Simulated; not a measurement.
# ScAs2: a trial structure relaxed, part 3 of 3

The task: take a trial cell of ScAs2 to zero force and stress.

DFT PBE, scalar-relativistic, plane waves, PAW. Earlier steps stand in the parts before.

## 6. Variant: ecutwfc 36.7 Ry

The input, input.yaml:

```yaml
crystal:
  lattice:
    - [3.5172148246, 0.0, 0.0]
    - [-1.7586074123, 3.0459973887, 0.0]
    - [0.0, 0.0, 5.7539976945]
  atoms:
    - { symbol: Sc, position: [0.0, 0.0, 0.5] }
    - { symbol: As, position: [0.6666666667, 0.3333333333, 0.8404919924] }
    - { symbol: As, position: [0.3333333333, 0.6666666667, 0.1595080076] }
basis:
  ecutwfc: "36.7 Ry"
kpoints:
  mp_grid: { grid: [18, 18, 8] }
hamiltonian:
  xc: pbe
scf:
  occupations: { method: gaussian, width: 0.1 }
output:
  forces: true
  eigenvalues: true
  stress: true
relax:
  adjacent_minimum: "off"
  f_tol: 0.01
  max_steps: 80
  cell: { stress_tol: 0.05 }
```

Launch:

```
$ dft run input.yaml --threads 1 --pin off --max-ram 2560MiB --backend cpu --events-out ev --progress --plain --runs-dir out
```

The program printed:

```text
Warning: RAYON_NUM_THREADS=1 ignored (pool sized by the plan → 1); use --threads N
Engine: dft, aarch64-unknown-linux-gnu
Pseudopotentials: kind: paw
Pseudopotential: Sc, paw, valence charge 11, recommended cutoff 420 eV (normal), Sc.paw
Pseudopotential: As, paw, valence charge 15, recommended cutoff 420 eV (normal), As.paw
Functional definition: PBE
  parameter kappa = 0.804
  parameter beta = 0.06672455060314922
  exchange = pbe_x(kappa = kappa, mu = beta*pi^2/3)
  correlation = pbe_c(beta = beta)
Crystal: 3 atoms, lattice volume = 61.645 Å³
Basis set: ecut = 499.3289376138798 eV, 1545 PW (Γ), exchange–correlation on 54×54×90 points (8 copies of the dense FFT grid, shifted against one another)
Bands: 25, of which v1, the nominal top of the filled ones, is band 21 counted from 1 (20 counted from 0)
Symmetry: 12 space group operations
Space group: P-3m1 (ITA 164), of the structure as read, at distance tolerance 4.0e-5 Å
k-points: 266 of 2592
Non-local potential: Sc, projectors of the file, l = 0: 3, l = 1: 2, l = 2: 3, l = 3: 1
Non-local potential: As, projectors of the file, l = 0: 2, l = 1: 2, l = 2: 3, l = 3: 1
PAW form: soft (Blöchl's): semilocal exchange-correlation on the pseudo side does not see the compensation charge
PAW one-centre angular grid: Sc, 590 points (default); XC on 64 Gauss nodes
PAW one-centre angular grid: As, 590 points (default); XC on 64 Gauss nodes
Initial density: superposition of atomic densities (neutral atoms: chi_scale 0, normalization atom), corrected by the library's trained network
Initial wavefunctions: pseudopotential atomic-orbital guess
Functional: x = pbe(κ = 0.804, μ = 0.2195149727645171), c = pbe(β = 0.06672455060314922)
SCF iter   1: F=—  HF=-11848.895409 eV  |F-HF|=—  |Δ(HF+E_count)|=         —  Δρ=4.49e-3  dr2=3.10e-2  ethr=1.77e-3  ⟨swp⟩=5.3  Hψ=23919  notcnv=0
preconditioner: auto → Kerker (q_TF=auto, 2.549 Å⁻¹)  [metal: Δε(μ)=0.004 eV  Ē_g=6.863 eV  σ=0.100 eV  W_gap=0.02  n_scr=22 (ndim 8)  ℏωp=17.1 eV  f_vac=0.000  D(μ)=2.56/eV (n_scr^D=22)]
SCF iter   2: F=—  HF=-11848.891775 eV  |F-HF|=—  |Δ(HF+E_count)|=   3.63e-3  Δρ=2.57e-3  dr2=8.34e-3  ethr=7.57e-5  ⟨swp⟩=1.0  Hψ=8778  notcnv=0
SCF iter   3: F=—  HF=-11848.890590 eV  |F-HF|=—  |Δ(HF+E_count)|=   1.18e-3  Δρ=8.36e-4  dr2=1.05e-3  ethr=2.03e-5  ⟨swp⟩=2.0  Hψ=7602  notcnv=0
SCF iter   4: F=—  HF=-11848.890448 eV  |F-HF|=—  |Δ(HF+E_count)|=   1.43e-4  Δρ=2.61e-4  dr2=4.45e-5  ethr=2.56e-6  ⟨swp⟩=2.0  Hψ=7922  notcnv=0
SCF iter   5: F=—  HF=-11848.890441 eV  |F-HF|=—  |Δ(HF+E_count)|=   6.84e-6  Δρ=9.29e-5  dr2=9.21e-6  ethr=1.09e-7  ⟨swp⟩=2.0  Hψ=11778  notcnv=0  defer=3
SCF iter   6: F=—  HF=-11848.890436 eV  |F-HF|=—  |Δ(HF+E_count)|=   4.31e-6  Δρ=3.91e-5  dr2=1.03e-6  ethr=2.25e-8  ⟨swp⟩=2.0  Hψ=11761  notcnv=0  defer=3
SCF iter   7: F=-11848.890437 eV  HF=-11848.890437 eV  |F-HF|=1.69e-8  |Δ(HF+E_count)|=   6.63e-7  Δρ=9.27e-6  dr2=6.18e-8  ethr=2.44e-10  ⟨swp⟩=3.0  Hψ=22577  notcnv=0
SCF 1 converged in 7 iterations: F = -11848.890437 eV  dr2 = 6.18e-8
relax step   1: F+E_penalty+E_count = -11848.89043706 eV  Δ(F+E_penalty+E_count) = +0.000e0 eV  max|allowed force component| = 4.732e-2 eV/Å  Δτ_max = 0.0000 Å  P = -0.159 GPa  Ω = 61.645 Å³  (7 SCF iters, dr2 threshold 1.00e-7 eV, accepted)
Crystal: 3 atoms, lattice volume = 61.055 Å³
Basis set: ecut = 499.3289376138798 eV, 1533 PW (Γ), exchange–correlation on 54×54×90 points (8 copies of the dense FFT grid, shifted against one another)
Initial density: handed on by an earlier stage of this run
Initial wavefunctions: those handed on with the density
iter 1 solved again at ethr=2.31e-5 eV; its pass at ethr=3.10e-3 eV (dr2=9.47e-3 eV) is discarded
SCF iter   1: F=—  HF=-11848.894053 eV  |F-HF|=—  |Δ(HF+E_count)|=         —  Δρ=2.17e-3  dr2=9.97e-3  ethr=2.31e-5  ⟨swp⟩=1.0  Hψ=33563  notcnv=0
preconditioner: auto → Kerker (q_TF=auto, 2.553 Å⁻¹)  [metal: Δε(μ)=0.007 eV  Ē_g=6.811 eV  σ=0.100 eV  W_gap=0.04  n_scr=22 (ndim 8)  ℏωp=17.1 eV  f_vac=0.000  D(μ)=2.55/eV (n_scr^D=22)]
SCF iter   2: F=—  HF=-11848.892889 eV  |F-HF|=—  |Δ(HF+E_count)|=   1.16e-3  Δρ=8.23e-4  dr2=1.27e-3  ethr=2.31e-5  ⟨swp⟩=1.9  Hψ=7080  notcnv=0
SCF iter   3: F=—  HF=-11848.892698 eV  |F-HF|=—  |Δ(HF+E_count)|=   1.91e-4  Δρ=3.60e-4  dr2=2.39e-4  ethr=3.09e-6  ⟨swp⟩=1.7  Hψ=6896  notcnv=0
SCF iter   4: F=—  HF=-11848.892650 eV  |F-HF|=—  |Δ(HF+E_count)|=   4.80e-5  Δρ=9.82e-5  dr2=1.10e-5  ethr=5.84e-7  ⟨swp⟩=2.0  Hψ=7871  notcnv=0
SCF iter   5: F=—  HF=-11848.892646 eV  |F-HF|=—  |Δ(HF+E_count)|=   4.60e-6  Δρ=5.13e-5  dr2=2.63e-6  ethr=2.69e-8  ⟨swp⟩=2.0  Hψ=11831  notcnv=0
SCF iter   6: F=-11848.892645 eV  HF=-11848.892645 eV  |F-HF|=1.43e-7  |Δ(HF+E_count)|=   2.71e-7  Δρ=1.64e-5  dr2=2.66e-7  ethr=7.32e-10  ⟨swp⟩=3.0  Hψ=23254  notcnv=0
SCF 2 converged in 6 iterations: F = -11848.892645 eV  dr2 = 2.66e-7
relax step   2: F+E_penalty+E_count = -11848.89264515 eV  Δ(F+E_penalty+E_count) = -2.208e-3 eV  max|allowed force component| = 1.220e-2 eV/Å  Δτ_max = 0.0069 Å  P = +0.185 GPa  Ω = 61.055 Å³  energy of the carried Pulay correction = +3.051e-5 eV  (6 SCF iters, dr2 threshold 3.00e-7 eV, accepted)
Crystal: 3 atoms, lattice volume = 61.252 Å³
Basis set: ecut = 499.3289376138798 eV, 1557 PW (Γ), exchange–correlation on 54×54×90 points (8 copies of the dense FFT grid, shifted against one another)
iter 1 solved again at ethr=1.48e-6 eV; its pass at ethr=3.10e-3 eV (dr2=6.06e-4 eV) is discarded
SCF iter   1: F=—  HF=-11848.892818 eV  |F-HF|=—  |Δ(HF+E_count)|=         —  Δρ=4.61e-4  dr2=6.05e-4  ethr=1.48e-6  ⟨swp⟩=1.0  Hψ=26740  notcnv=0
preconditioner: auto → Kerker (q_TF=auto, 2.552 Å⁻¹)  [metal: Δε(μ)=0.007 eV  Ē_g=6.834 eV  σ=0.100 eV  W_gap=0.04  n_scr=22 (ndim 8)  ℏωp=17.1 eV  f_vac=0.000  D(μ)=2.54/eV (n_scr^D=22)]
SCF iter   2: F=—  HF=-11848.892749 eV  |F-HF|=—  |Δ(HF+E_count)|=   6.89e-5  Δρ=1.51e-4  dr2=8.50e-5  ethr=1.48e-6  ⟨swp⟩=1.9  Hψ=7028  notcnv=0
SCF iter   3: F=—  HF=-11848.892725 eV  |F-HF|=—  |Δ(HF+E_count)|=   2.40e-5  Δρ=7.56e-5  dr2=1.52e-5  ethr=2.07e-7  ⟨swp⟩=1.8  Hψ=6973  notcnv=0
SCF iter   4: F=—  HF=-11848.892722 eV  |F-HF|=—  |Δ(HF+E_count)|=   2.68e-6  Δρ=2.49e-5  dr2=7.41e-7  ethr=3.72e-8  ⟨swp⟩=2.0  Hψ=7847  notcnv=0
SCF iter   5: F=—  HF=-11848.892722 eV  |F-HF|=—  |Δ(HF+E_count)|=   1.88e-7  Δρ=1.35e-5  dr2=1.91e-7  ethr=3.67e-10  ⟨swp⟩=4.8  Hψ=27852  notcnv=0
SCF iter   6: F=-11848.892722 eV  HF=-11848.892722 eV  |F-HF|=2.44e-10  |Δ(HF+E_count)|=   1.09e-8  Δρ=3.28e-6  dr2=9.22e-9  ethr=3.67e-10  ⟨swp⟩=4.5  Hψ=22017  notcnv=0
SCF 3 converged in 6 iterations: F = -11848.892722 eV  dr2 = 9.22e-9
relax step   3: F+E_penalty+E_count = -11848.89272202 eV  Δ(F+E_penalty+E_count) = -7.688e-5 eV  max|allowed force component| = 3.190e-3 eV/Å  Δτ_max = 0.0009 Å  P = -0.071 GPa  Ω = 61.252 Å³  energy of the carried Pulay correction = +2.029e-5 eV  (6 SCF iters, dr2 threshold 1.51e-7 eV, accepted)
Crystal: 3 atoms, lattice volume = 61.202 Å³
iter 1 solved again at ethr=8.24e-8 eV; its pass at ethr=3.10e-3 eV (dr2=3.38e-5 eV) is discarded
SCF iter   1: F=—  HF=-11848.892754 eV  |F-HF|=—  |Δ(HF+E_count)|=         —  Δρ=1.10e-4  dr2=3.38e-5  ethr=8.24e-8  ⟨swp⟩=1.0  Hψ=26690  notcnv=0
preconditioner: auto → Kerker (q_TF=auto, 2.552 Å⁻¹)  [metal: Δε(μ)=0.004 eV  Ē_g=6.830 eV  σ=0.100 eV  W_gap=0.02  n_scr=22 (ndim 8)  ℏωp=17.1 eV  f_vac=0.000  D(μ)=2.54/eV (n_scr^D=22)]
SCF iter   2: F=—  HF=-11848.892744 eV  |F-HF|=—  |Δ(HF+E_count)|=   9.50e-6  Δρ=4.13e-5  dr2=5.29e-6  ethr=8.23e-8  ⟨swp⟩=1.9  Hψ=7015  notcnv=0
SCF iter   3: F=—  HF=-11848.892740 eV  |F-HF|=—  |Δ(HF+E_count)|=   4.71e-6  Δρ=1.98e-5  dr2=9.53e-7  ethr=1.29e-8  ⟨swp⟩=1.8  Hψ=7059  notcnv=0
SCF iter   4: F=—  HF=-11848.892740 eV  |F-HF|=—  |Δ(HF+E_count)|=   1.50e-7  Δρ=6.68e-6  dr2=4.84e-8  ethr=2.32e-9  ⟨swp⟩=2.0  Hψ=7892  notcnv=0
SCF iter   5: F=-11848.892740 eV  HF=-11848.892740 eV  |F-HF|=4.49e-9  |Δ(HF+E_count)|=   1.00e-8  Δρ=3.54e-6  dr2=1.31e-8  ethr=5.98e-11  ⟨swp⟩=4.0  Hψ=21975  notcnv=0
SCF 4 converged in 5 iterations: F = -11848.892740 eV  dr2 = 1.31e-8
relax step   4: F+E_penalty+E_count = -11848.89273959 eV  Δ(F+E_penalty+E_count) = -1.757e-5 eV  max|allowed force component| = 2.377e-3 eV/Å  Δτ_max = 0.0003 Å  P = -0.003 GPa  Ω = 61.202 Å³  energy of the carried Pulay correction = +2.291e-5 eV  (5 SCF iters, dr2 threshold 2.45e-8 eV, accepted)
Initial wavefunctions: pseudopotential atomic-orbital guess (no wavefunctions were taken with the density)
iter 1 solved again at ethr=7.02e-9 eV; its pass at ethr=3.10e-3 eV (dr2=2.88e-6 eV) is discarded
SCF iter   1: F=—  HF=-11848.892730 eV  |F-HF|=—  |Δ(HF+E_count)|=         —  Δρ=1.60e-5  dr2=1.85e-8  ethr=7.02e-9  ⟨swp⟩=3.0  Hψ=41849  notcnv=0
preconditioner: auto → Kerker (q_TF=auto, 2.552 Å⁻¹)  [metal: Δε(μ)=0.002 eV  Ē_g=6.832 eV  σ=0.100 eV  W_gap=0.01  n_scr=22 (ndim 8)  ℏωp=17.1 eV  f_vac=0.000  D(μ)=2.54/eV (n_scr^D=22)]
SCF iter   2: F=—  HF=-11848.892722 eV  |F-HF|=—  |Δ(HF+E_count)|=   8.51e-6  Δρ=8.38e-6  dr2=8.81e-9  ethr=4.51e-11  ⟨swp⟩=2.1  Hψ=9292  notcnv=0
SCF iter   3: F=—  HF=-11848.892722 eV  |F-HF|=—  |Δ(HF+E_count)|=   2.10e-7  Δρ=1.15e-6  dr2=1.97e-9  ethr=2.15e-11  ⟨swp⟩=2.0  Hψ=8365  notcnv=0
SCF iter   4: F=—  HF=-11848.892722 eV  |F-HF|=—  |Δ(HF+E_count)|=   1.67e-9  Δρ=1.11e-6  dr2=3.62e-10  ethr=4.80e-12  ⟨swp⟩=2.9  Hψ=11897  notcnv=0
SCF iter   5: F=-11848.892722 eV  HF=-11848.892722 eV  |F-HF|=7.28e-12  |Δ(HF+E_count)|=   3.43e-9  Δρ=9.16e-8  dr2=3.49e-12  ethr=1.00e-12  ⟨swp⟩=3.6  Hψ=27429  notcnv=0
SCF 5 converged in 5 iterations: F = -11848.892722 eV  dr2 = 3.49e-12
relax step   5: F+E_penalty+E_count = -11848.89272215 eV  Δ(F+E_penalty+E_count) = +1.743e-5 eV  max|allowed force component| = 2.379e-3 eV/Å  Δτ_max = 0.0000 Å  P = -0.004 GPa  Ω = 61.202 Å³  stress off target by 5.48e-3 GPa  SCF on the basis re-selected at this cell (its energy is not comparable with the rows above)  (5 SCF iters)
basis re-selected at this cell: Δ(F+E_penalty+E_count) = +1.743e-5 eV, ΔP = -0.000 GPa vs the last step (what re-selecting the basis moved, of the pressure what is left beyond the Pulay correction that the steps carried, after the strain that the cell walked since its last selection, with what the two solves' SCF thresholds leave and, on support functions, any second-order correction that the steps lacked; it is no measure of the basis error at this ecutwfc). This SCF's stress stands 5.48e-3 GPa from its target on what of the cell is left free (relax.cell.stress_tol is 5.00e-2 GPa) and its largest allowed force component is 2.38e-3 eV/Å (relax.f_tol is 1.00e-2 eV/Å): within both
SCF converged after 5 iterations
Free energy (F): -11848.892722 eV
Harris-Foulkes:  -11848.892722 eV  (|F-HF|=7.28e-12)
Internal energy: -11848.880027 eV  (E = F + TS)
E sigma→0 (E₀):  -11848.886375 eV
Entropy (-TS):   -0.012695 eV (-4.232 meV/atom)
Fermi energy:    11.105983 eV
--- Per-component energies (eV) ---
  E_band       = -583.520472
  E_kinetic    = 467.431375
  E_local      = -4011.774814  (includes V_loc(G=0)·N_el)
  E_nonlocal   = -1258.441176
  E_hartree    = 2079.850510
  E_xc         = -263.436090
  E_vxc        = -288.620708  (∫ρ·V_xc dr)
  E_paw        = -4625.663087  (= ΣΔE_a)
  E_vpaw       = 348.183818  (= ΣTr[D̂ρ^β])
  E_aug_tail   = -0.000008  (compensation charges beyond the density's cutoff)
  E_ewald      = -4236.846738
  E_smearing   = -0.012695  (= −TS)
  E_closure    = -0.000000  (closes the sum)
  Σ components = -11848.892722   (vs F -11848.892722, Δ=0.00e0)
--- Forces (eV/Å), atoms counted from 1 ---
  atom   1  Sc     0.00000000     0.00000000     0.00000000
  atom   2  As     0.00000000    -0.00000000     0.00237866
  atom   3  As     0.00000000     0.00000000    -0.00237866
  max |Σ_I F_I| component: 4.34e-19 eV/Å
--- Stress (GPa, compression-positive) ---
       -0.002602      -0.000000       0.000000
       -0.000000      -0.002602       0.000000
       -0.000000       0.000000      -0.005478
  P = ⅓ Tr σ = -0.0036 GPa (-0.036 kbar)
--- Band table (eV; the first three rows and the last of 266) ---
  k-point 0: bands = ["-38.2483", "-24.4032", "-24.4032", "-24.3792", "-24.3792", "-24.3776", "-24.3583", "-24.3583", "-24.3548", "-24.3440", "-24.3440", "-16.9198", "-16.8050", "-16.8050", "-2.2552", "1.6953", "6.1262", "11.0193", "11.0193", "12.2265", "13.3004", "13.3004", "13.9487", "13.9487", "13.9903"]
  k-point 1: bands = ["-38.2483", "-24.4033", "-24.4033", "-24.3792", "-24.3792", "-24.3777", "-24.3583", "-24.3583", "-24.3547", "-24.3440", "-24.3440", "-16.9200", "-16.8050", "-16.8050", "-2.2236", "1.5594", "6.3843", "11.0705", "11.0705", "11.9935", "13.2810", "13.2810", "13.4530", "13.4530", "13.8810"]
  k-point 2: bands = ["-38.2482", "-24.4034", "-24.4034", "-24.3793", "-24.3793", "-24.3777", "-24.3583", "-24.3583", "-24.3547", "-24.3439", "-24.3439", "-16.9204", "-16.8050", "-16.8050", "-2.1423", "1.2570", "7.0573", "11.2210", "11.2210", "11.3120", "12.8684", "12.8684", "13.2645", "13.2645", "13.7179"]
  k-point 265: bands = ["-38.2280", "-24.4038", "-24.3815", "-24.3815", "-24.3739", "-24.3675", "-24.3675", "-24.3603", "-24.3546", "-24.3546", "-24.3434", "-16.9254", "-16.9254", "-16.8786", "1.1329", "1.1329", "7.0015", "7.1673", "7.1673", "9.3343", "11.0665", "11.0665", "13.3239", "13.3239", "14.4426"]
--- Relaxed structure (4 steps of the walk, 4 accepted, 1 SCFs on fresh bases) ---
  F+E_penalty+E_count = -11848.89272215 eV   max|allowed force component| = 2.379e-3 eV/Å   (the final SCF, on the basis selected at the relaxed cell)
  cell:  # Å, volume = 61.2016 Å³
    - [3.487226174948663, 0.0, 0.0]
    - [-1.7436130874743314, 3.0200264562475794, -4.1185029571537325e-32]
    - [0.0, -7.77999896135219e-32, 5.81127722265617]
  atoms:
    - { symbol: Sc, position: [-2.8411173225895374e-35, 1.58070551171592e-35, 0.5000000000000001] }
    - { symbol: As, position: [0.6666666666666666, 0.3333333333333334, 0.8394995455235508] }
    - { symbol: As, position: [0.3333333333333334, 0.6666666666666669, 0.16050045447644945] }
```

It took 2.1 min on 1 thread of Arm Neoverse V2, shared host; peak memory 0.68 GiB.

```tsv
run	ending	energy change	pressure (GPa)	gap (eV)	force (eV/Å)	cycles	time
step 5	converged	0	0.0	0.00	0.00	-	97 s
variant	converged	-0.6 meV/atom	0.0	0.00	0.00	-	2.1 min
```

Changing the cutoff moves the energy by -0.6 meV/atom. More plane waves (499.329 against 420 eV) lower the energy, so the reference carries about that much basis error.

## 7. Summary of results

What follows sums up all 3 parts. Changes of volume or cell count from the first structure of part 1.

| quantity | value |
| --- | --- |
| symmetry at the end (tolerance 0.05 Å) | space group P-3m1 (No. 164) |
| conventional cell | a = 3.487 Å, b = 3.487 Å, c = 5.811 Å, α = 90.00°, β = 90.00°, γ = 120.00° |
| volume | 20.40 Å³/atom |
| energy over the elements | -0.27 eV/atom |
| gap on the mesh | none (metal) |

The space group P-3m1 (No. 164) is kept, and the volume per atom shrinks by 15.4 % from the first guess. A negative formation energy is needed for stability but isn't enough; other structures and compounds were not set against it here. No finished test with a distortion of lower symmetry is shown, so the end may be a saddle point. Other magnetic orders were not searched.
